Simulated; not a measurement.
# SrSn2As2: optical response by level

Aim: the dielectric function of SrSn2As2 in the independent-particle picture, and how it depends on the functional and on the gap. Plan: optics with PBE on 6×6×6; optics with r2SCAN on 6×6×6.

Method: plane waves, PAW; no local fields, no excitons.

2 further runs of the same task are left out: 2 that didn't finish.

**1. The starting structure**

It takes space group R-3m (No. 166, trigonal). The conventional cell has a = 4.226 Å, b = 4.226 Å, c = 26.619 Å, α = 90.00°, β = 90.00°, γ = 120.00°. Around Sr (site symmetry -3m) lie 6 As at 3.13 Å. Sn (site symmetry 3m) is surrounded by 3 As at 2.79 Å. Around As (site symmetry 3m) lie 3 Sn at 2.79 Å and 3 Sr at 3.13 Å.

As a file:

```xyz
5
Lattice="2.1131 1.2200 8.8730 -2.1131 1.2200 8.8730 0.0000 -2.4400 8.8730" Properties=species:S:1:pos:R:3 pbc="T T T"
Sr    0.0000    0.0000    0.0000
Sn    0.0000    0.0000    5.5551
Sn    0.0000    0.0000   21.0639
As    0.0000    0.0000   10.8373
As    0.0000    0.0000   15.7818
```

Cell and atoms come from an earlier r2SCAN+rVV10 relaxation. No run includes spin-orbit coupling, which matters for Sn.

**2. Optics, PBE**

Contents of input.yaml:

```yaml
crystal:
  lattice:
    - [2.1130821776, 1.2199885641, 8.8730116124]
    - [-2.1130821776, 1.2199885641, 8.8730116124]
    - [0.0, -2.4399771282, 8.8730116123]
  atoms:
    - { symbol: Sr, position: [0.0, 0.0, 0.0] }
    - { symbol: Sn, position: [0.2086886891, 0.2086886891, 0.2086886891] }
    - { symbol: Sn, position: [0.7913113109, 0.7913113109, 0.7913113109] }
    - { symbol: As, position: [0.4071246535, 0.4071246535, 0.4071246535] }
    - { symbol: As, position: [0.5928753465, 0.5928753465, 0.5928753465] }
kpoints:
  mp_grid: { grid: [6, 6, 6] }
hamiltonian:
  xc: pbe
scf:
  occupations: { method: fermi_dirac, width: 0.02 }
output:
  optics:
    e_range: [0, 12]
    de: 0.05
    sigma: 0.1
    bands: { spectra_wanted_up_to: 12 }
```

Started as:

```console
dft run input.yaml --threads 2 --pin off --max-ram 29491MiB --backend cpu --events-out ev --progress --plain --runs-dir out
```

Log:

```text
basis.fft_grid_basis auto: the FFT boxes are laid along the combinations [[1, 0, -1], [0, 1, -1], [0, 0, 1]] of the cell's own vectors, 4.226, 4.226 and 9.202 Å long. The dense box has 30×30×64 points. Along the cell's own vectors, as sized, it would have 64×64×64, 4.55 times as many. Of the 12 symmetry operations that the crystal satisfies within crystal.symmetry.tolerance (time reversal apart; of a slab, those that keep its plane) the dense box along the cell's own vectors carries 12, and the one as laid loses 8 of those. basis.fft_grid_basis: typed keeps the cell's own vectors: state it where this run's energies or levels are differenced outside the engine with another run's, or held beside a run that keeps those vectors.
Engine: dft, x86_64-unknown-linux-gnu
Pseudopotentials: kind: paw
Pseudopotential: Sr, paw, valence charge 10, recommended cutoff 420 eV (normal), Sr.paw
Pseudopotential: Sn, paw, valence charge 14, recommended cutoff 420 eV (normal), Sn.paw
Pseudopotential: As, paw, valence charge 15, recommended cutoff 420 eV (normal), As.paw
Functional definition: PBE
  parameter kappa = 0.804
  parameter beta = 0.06672455060314922
  exchange = pbe_x(kappa = kappa, mu = beta*pi^2/3)
  correlation = pbe_c(beta = beta)
Crystal: 5 atoms, lattice volume = 137.244 Å³
Basis set: ecut = 420 eV, 2651 PW (Γ), FFT grids on a1−a3, a2−a3, a3
Bands: 41, of which v1, the nominal top of the filled ones, is band 34 counted from 1 (33 counted from 0)
Symmetry: 12 space group operations
Space group: R-3m (ITA 166), of the structure as read, at distance tolerance 5.2e-5 Å
k-points: 32 of 216
Non-local potential: Sr, projectors of the file, l = 0: 3, l = 1: 2, l = 2: 2
Non-local potential: Sn, projectors of the file, l = 0: 2, l = 1: 2, l = 2: 2, l = 3: 2
Non-local potential: As, projectors of the file, l = 0: 2, l = 1: 2, l = 2: 3, l = 3: 1
PAW form: soft (Blöchl's): semilocal exchange-correlation on the pseudo side does not see the compensation charge
PAW one-centre angular grid: Sr, 110 points (default); XC on 64 Gauss nodes
PAW one-centre angular grid: Sn, 590 points (default); XC on 64 Gauss nodes
PAW one-centre angular grid: As, 590 points (default); XC on 64 Gauss nodes
Initial density: superposition of atomic densities (neutral atoms: chi_scale 0, normalization atom), corrected by the library's trained network
Initial wavefunctions: pseudopotential atomic-orbital guess
Functional: x = pbe(κ = 0.804, μ = 0.2195149727645171), c = pbe(β = 0.06672455060314922)
SCF iter   1: F=—  HF=-25307.663857 eV  |F-HF|=—  |Δ(HF+E_count)|=         —  Δρ=1.66e-3  dr2=8.12e-3  ethr=1.77e-3  ⟨swp⟩=9.5  Hψ=6413  notcnv=0
preconditioner: auto → Resta (q_TF=auto, 2.427 Å⁻¹)  ε∞=4.5  [insulator: Δε(μ)=0.118 eV  Ē_g=7.607 eV  σ=0.020 eV  W_gap=0.85  n_scr=36 (ndim 8)  ℏωp=14.2 eV  f_vac=0.000  D(μ)=0.11/eV (n_scr^D=0)  ε∞_Penn≈4.5]
SCF iter   2: F=—  HF=-25307.662505 eV  |F-HF|=—  |Δ(HF+E_count)|=   1.35e-3  Δρ=1.02e-3  dr2=4.53e-3  ethr=1.19e-5  ⟨swp⟩=2.8  Hψ=2560  notcnv=0  defer=64
SCF iter   3: F=—  HF=-25307.661899 eV  |F-HF|=—  |Δ(HF+E_count)|=   6.06e-4  Δρ=5.04e-4  dr2=5.71e-4  ethr=6.67e-6  ⟨swp⟩=2.1  Hψ=1547  notcnv=0  defer=64
SCF iter   4: F=—  HF=-25307.661890 eV  |F-HF|=—  |Δ(HF+E_count)|=   8.70e-6  Δρ=2.16e-4  dr2=1.50e-4  ethr=8.40e-7  ⟨swp⟩=2.0  Hψ=1479  notcnv=0  defer=64
SCF iter   5: F=—  HF=-25307.661883 eV  |F-HF|=—  |Δ(HF+E_count)|=   6.79e-6  Δρ=7.97e-5  dr2=3.79e-5  ethr=2.20e-7  ⟨swp⟩=2.0  Hψ=2301  notcnv=0  defer=64
SCF iter   6: F=—  HF=-25307.661876 eV  |F-HF|=—  |Δ(HF+E_count)|=   7.45e-6  Δρ=3.66e-5  dr2=9.21e-6  ethr=5.58e-8  ⟨swp⟩=2.0  Hψ=2288  notcnv=0  defer=64
SCF iter   7: F=—  HF=-25307.661871 eV  |F-HF|=—  |Δ(HF+E_count)|=   4.87e-6  Δρ=6.75e-6  dr2=1.88e-7  ethr=1.35e-8  ⟨swp⟩=2.0  Hψ=1434  notcnv=0  defer=64
SCF iter   8: F=—  HF=-25307.661875 eV  |F-HF|=—  |Δ(HF+E_count)|=   3.98e-6  Δρ=3.30e-6  dr2=8.11e-8  ethr=2.77e-10  ⟨swp⟩=2.0  Hψ=1982  notcnv=0  defer=64
SCF iter   9: F=—  HF=-25307.661875 eV  |F-HF|=—  |Δ(HF+E_count)|=   8.77e-9  Δρ=6.14e-7  dr2=1.94e-9  ethr=1.19e-10  ⟨swp⟩=2.0  Hψ=1428  notcnv=0  defer=64
SCF iter  10: F=—  HF=-25307.661875 eV  |F-HF|=—  |Δ(HF+E_count)|=  2.33e-10  Δρ=1.46e-7  dr2=3.96e-11  ethr=2.85e-12  ⟨swp⟩=2.3  Hψ=1705  notcnv=0  defer=64
SCF iter  11: F=-25307.661875 eV  HF=-25307.661875 eV  |F-HF|=0.00e0  |Δ(HF+E_count)|=  7.28e-12  Δρ=5.23e-8  dr2=4.15e-12  ethr=1.00e-12  ⟨swp⟩=8.7  Hψ=4379  notcnv=0
SCF 1 converged in 11 iterations: F = -25307.661875 eV  dr2 = 4.15e-12
NSCF: frozen V_eff on 32 k-points
Optics k sum: 0 of 32 k-points
[...]
output.optics: what the bands over the 73 summed would add to eps1, eps2 and the energy-loss function is held between a lower and an upper bound (8 Lanczos steps). eps1, eps2 and their loss function (loss_summed_bands) are given on every row as the summed bands alone make them. Along an axis, on a row where the two bounds hold the loss function to about 1 % of the greater of itself and 0.5 % of |1/eps|, its cell (loss_completed) is given, with the completed eps1 and eps2 that it is formed of (a cell that is left empty reads nan in the table and null in the record). The two bounds hold it so along every axis on all 240 rows up to 12.000 eV. The run works to bound the rows up to 12.000 eV and no higher ones: a peak of the loss function over that energy may be left empty with no warning. To have the run work for it, set output.optics.bands.spectra_wanted_up_to to a higher energy. perfect_screening_sum, loss_f_sum_n_eff and, beside carriers, perfect_screening_limit are those of loss_summed_bands: over the bounded function the two sums would run over rows that are not all bounded, and lack what the bands left out lay past the top of the energy grid. Bounded is said of the bands left out alone, which are those that the basis at basis.ecutwfc holds: it says nothing of that cutoff, of the k-point mesh, of what the sum inside its cells errs by (eps2_relative_error), of the factors of all_electron_strengths, nor of how far the SCF is converged. The bands left out are taken at the k-points, and what their mean over the points' cells stands off that by is in neither bound: the run's estimate of it, which the test of a row counts in, is 0.02 % of |eps| at the most among the values given; where the mean stood off by over 0.5 % the points' spread read 0.1 to 3 times that
SCF converged after 11 iterations
Free energy (F): -25307.661875 eV
Harris-Foulkes:  -25307.661875 eV  (|F-HF|=0.00e0)
Internal energy: -25307.661648 eV  (E = F + TS)
E sigma→0 (E₀):  -25307.661762 eV
Entropy (-TS):   -0.000227 eV (-0.045 meV/atom)
Fermi energy:    9.940073 eV
--- Per-component energies (eV) ---
  E_band       = -761.628058
  E_kinetic    = 825.803030
  E_local      = -6344.234038  (includes V_loc(G=0)·N_el)
  E_nonlocal   = -1204.543637
  E_hartree    = 3380.007090
  E_xc         = -1098.607505
  E_vxc        = -514.740530  (∫ρ·V_xc dr)
  E_paw        = -14635.745171  (= ΣΔE_a)
  E_vpaw       = -283.927093  (= ΣTr[D̂ρ^β])
  E_aug_tail   = 0.000013  (compensation charges beyond the density's cutoff)
  E_ewald      = -6230.341430
  E_smearing   = -0.000227  (= −TS)
  E_closure    = 0.000000  (closes the sum)
  Σ components = -25307.661875   (vs F -25307.661875, Δ=0.00e0)
--- Band table (eV; the first three rows and the last of 32) ---
  k-point 0: bands = ["-25.9285", "-25.7054", "-25.7054", "-25.7053", "-25.7053", "-25.6789", "-25.6789", "-25.6789", "-25.6789", "-25.6655", "-25.6654", "-12.0487", "-12.0487", "-12.0055", "-12.0055", "-11.9879", "-11.9549", "-11.9549", "-11.9362", "-11.9222", "-11.9222", "-8.0973", "-7.8986", "-7.8986", "-2.5169", "-1.8567", "1.9792", "5.1965", "7.3665", "8.0128", "8.0128", "8.4399", "8.4399", "9.9054", "10.0355", "10.8894", "10.8894", "12.5383", "12.6214", "12.8463", "12.8463"]
  k-point 1: bands = ["-25.9272", "-25.7053", "-25.7052", "-25.7052", "-25.7045", "-25.6789", "-25.6789", "-25.6788", "-25.6778", "-25.6654", "-25.6654", "-12.0466", "-12.0464", "-12.0066", "-11.9989", "-11.9813", "-11.9589", "-11.9575", "-11.9421", "-11.9242", "-11.9211", "-8.0771", "-7.9602", "-7.9109", "-2.2518", "-1.6961", "2.1271", "4.5479", "6.5160", "7.6146", "7.7949", "7.8734", "7.9836", "9.1949", "10.8439", "11.4075", "11.6144", "11.6824", "12.4966", "12.5097", "12.7954"]
  k-point 2: bands = ["-25.9246", "-25.7053", "-25.7048", "-25.7048", "-25.7029", "-25.6790", "-25.6789", "-25.6788", "-25.6756", "-25.6652", "-25.6652", "-12.0425", "-12.0399", "-12.0080", "-11.9840", "-11.9779", "-11.9636", "-11.9622", "-11.9488", "-11.9301", "-11.9204", "-8.0807", "-8.0342", "-7.9353", "-1.5626", "-1.3035", "2.1156", "3.3372", "5.3263", "7.0261", "7.1425", "7.6068", "7.6460", "8.5503", "10.2950", "11.1691", "11.2890", "11.5002", "12.8480", "13.4390", "14.0942"]
  k-point 31: bands = ["-25.9285", "-25.7054", "-25.7054", "-25.7053", "-25.7053", "-25.6789", "-25.6789", "-25.6788", "-25.6788", "-25.6655", "-25.6654", "-12.0487", "-12.0487", "-12.0055", "-12.0055", "-11.9878", "-11.9550", "-11.9550", "-11.9362", "-11.9222", "-11.9222", "-8.0978", "-7.8986", "-7.8986", "-2.2690", "-2.1708", "2.3029", "4.5144", "7.9989", "7.9989", "8.4429", "8.4429", "8.4503", "9.2300", "10.0145", "11.3237", "11.3237", "11.7738", "11.9320", "11.9320", "12.8522"]
```

Run time: 3.9 min. Hardware: 2 threads of AMD EPYC 7R13 (Zen 3), shared host; peak memory 1.6 GiB.

From the head of optics.tsv:

```
# eps2_relative_error = 0.0014
# drude_weight_relative_error = 0.0341
# drude_damping_ev = 0e0
# drude_plasma_energy_squared_ev2(xx yy zz xy xz yz) = 0.178117 0.178117 0.070767 -0.000000 0.000000 0.000000
# drude_plasma_energy_ev(xx yy zz) = 0.422039 0.422039 0.266020
# f_sum_n_eff(xx yy zz) = 31.626768 31.626768 31.503375 of n_electrons = 68.000000
# n_bands = 73
# n_bands_set_by = photon_energy
# valid_up_to_ev = 17.823614
```

The dielectric function from optics.tsv (yy equals xx), one row in 8 (narrow peaks fall between the rows):

```tsv
E (eV)	ε₂ xx	ε₂ zz	ε₁ xx	ε₁ zz
0.05	7.23	1.47	-27.90	-4.88
0.45	6.82	3.72	30.40	21.16
0.85	10.79	3.81	31.12	20.72
1.25	21.25	12.05	25.03	21.92
1.65	19.43	10.33	21.15	18.01
2.05	22.72	10.15	21.51	17.99
2.45	40.30	21.18	17.28	18.69
2.85	31.94	22.77	-2.51	15.07
3.25	22.78	31.36	-11.80	8.53
3.65	16.52	29.06	-6.97	-3.06
4.05	13.71	18.23	-9.41	-10.11
4.45	8.52	12.56	-11.59	-14.04
4.85	4.54	4.13	-8.16	-10.08
5.25	3.07	2.86	-6.01	-6.78
5.65	3.09	2.37	-4.37	-4.45
6.05	2.72	2.21	-3.71	-3.38
6.45	2.37	2.24	-3.19	-2.44
6.85	2.01	2.26	-2.60	-2.00
7.25	2.06	2.12	-2.14	-1.60
7.65	1.99	2.59	-1.78	-1.26
8.05	2.02	2.30	-1.85	-1.68
8.45	1.60	1.99	-1.89	-1.69
8.85	1.27	1.62	-1.55	-1.43
9.25	1.20	1.42	-1.37	-1.34
9.65	1.12	1.38	-1.33	-1.19
10.05	0.78	1.26	-1.17	-1.24
10.45	0.69	0.92	-0.80	-0.95
10.85	0.66	0.88	-0.73	-0.88
11.25	0.57	0.70	-0.59	-0.74
11.65	0.59	0.66	-0.39	-0.50
```

Tallest peaks of ε₂ (mean of the periodic axes): 34.9 at 2.50 eV, 27.9 at 3.10 eV, 21.1 at 3.70 eV.

[end of part 1 of 2]
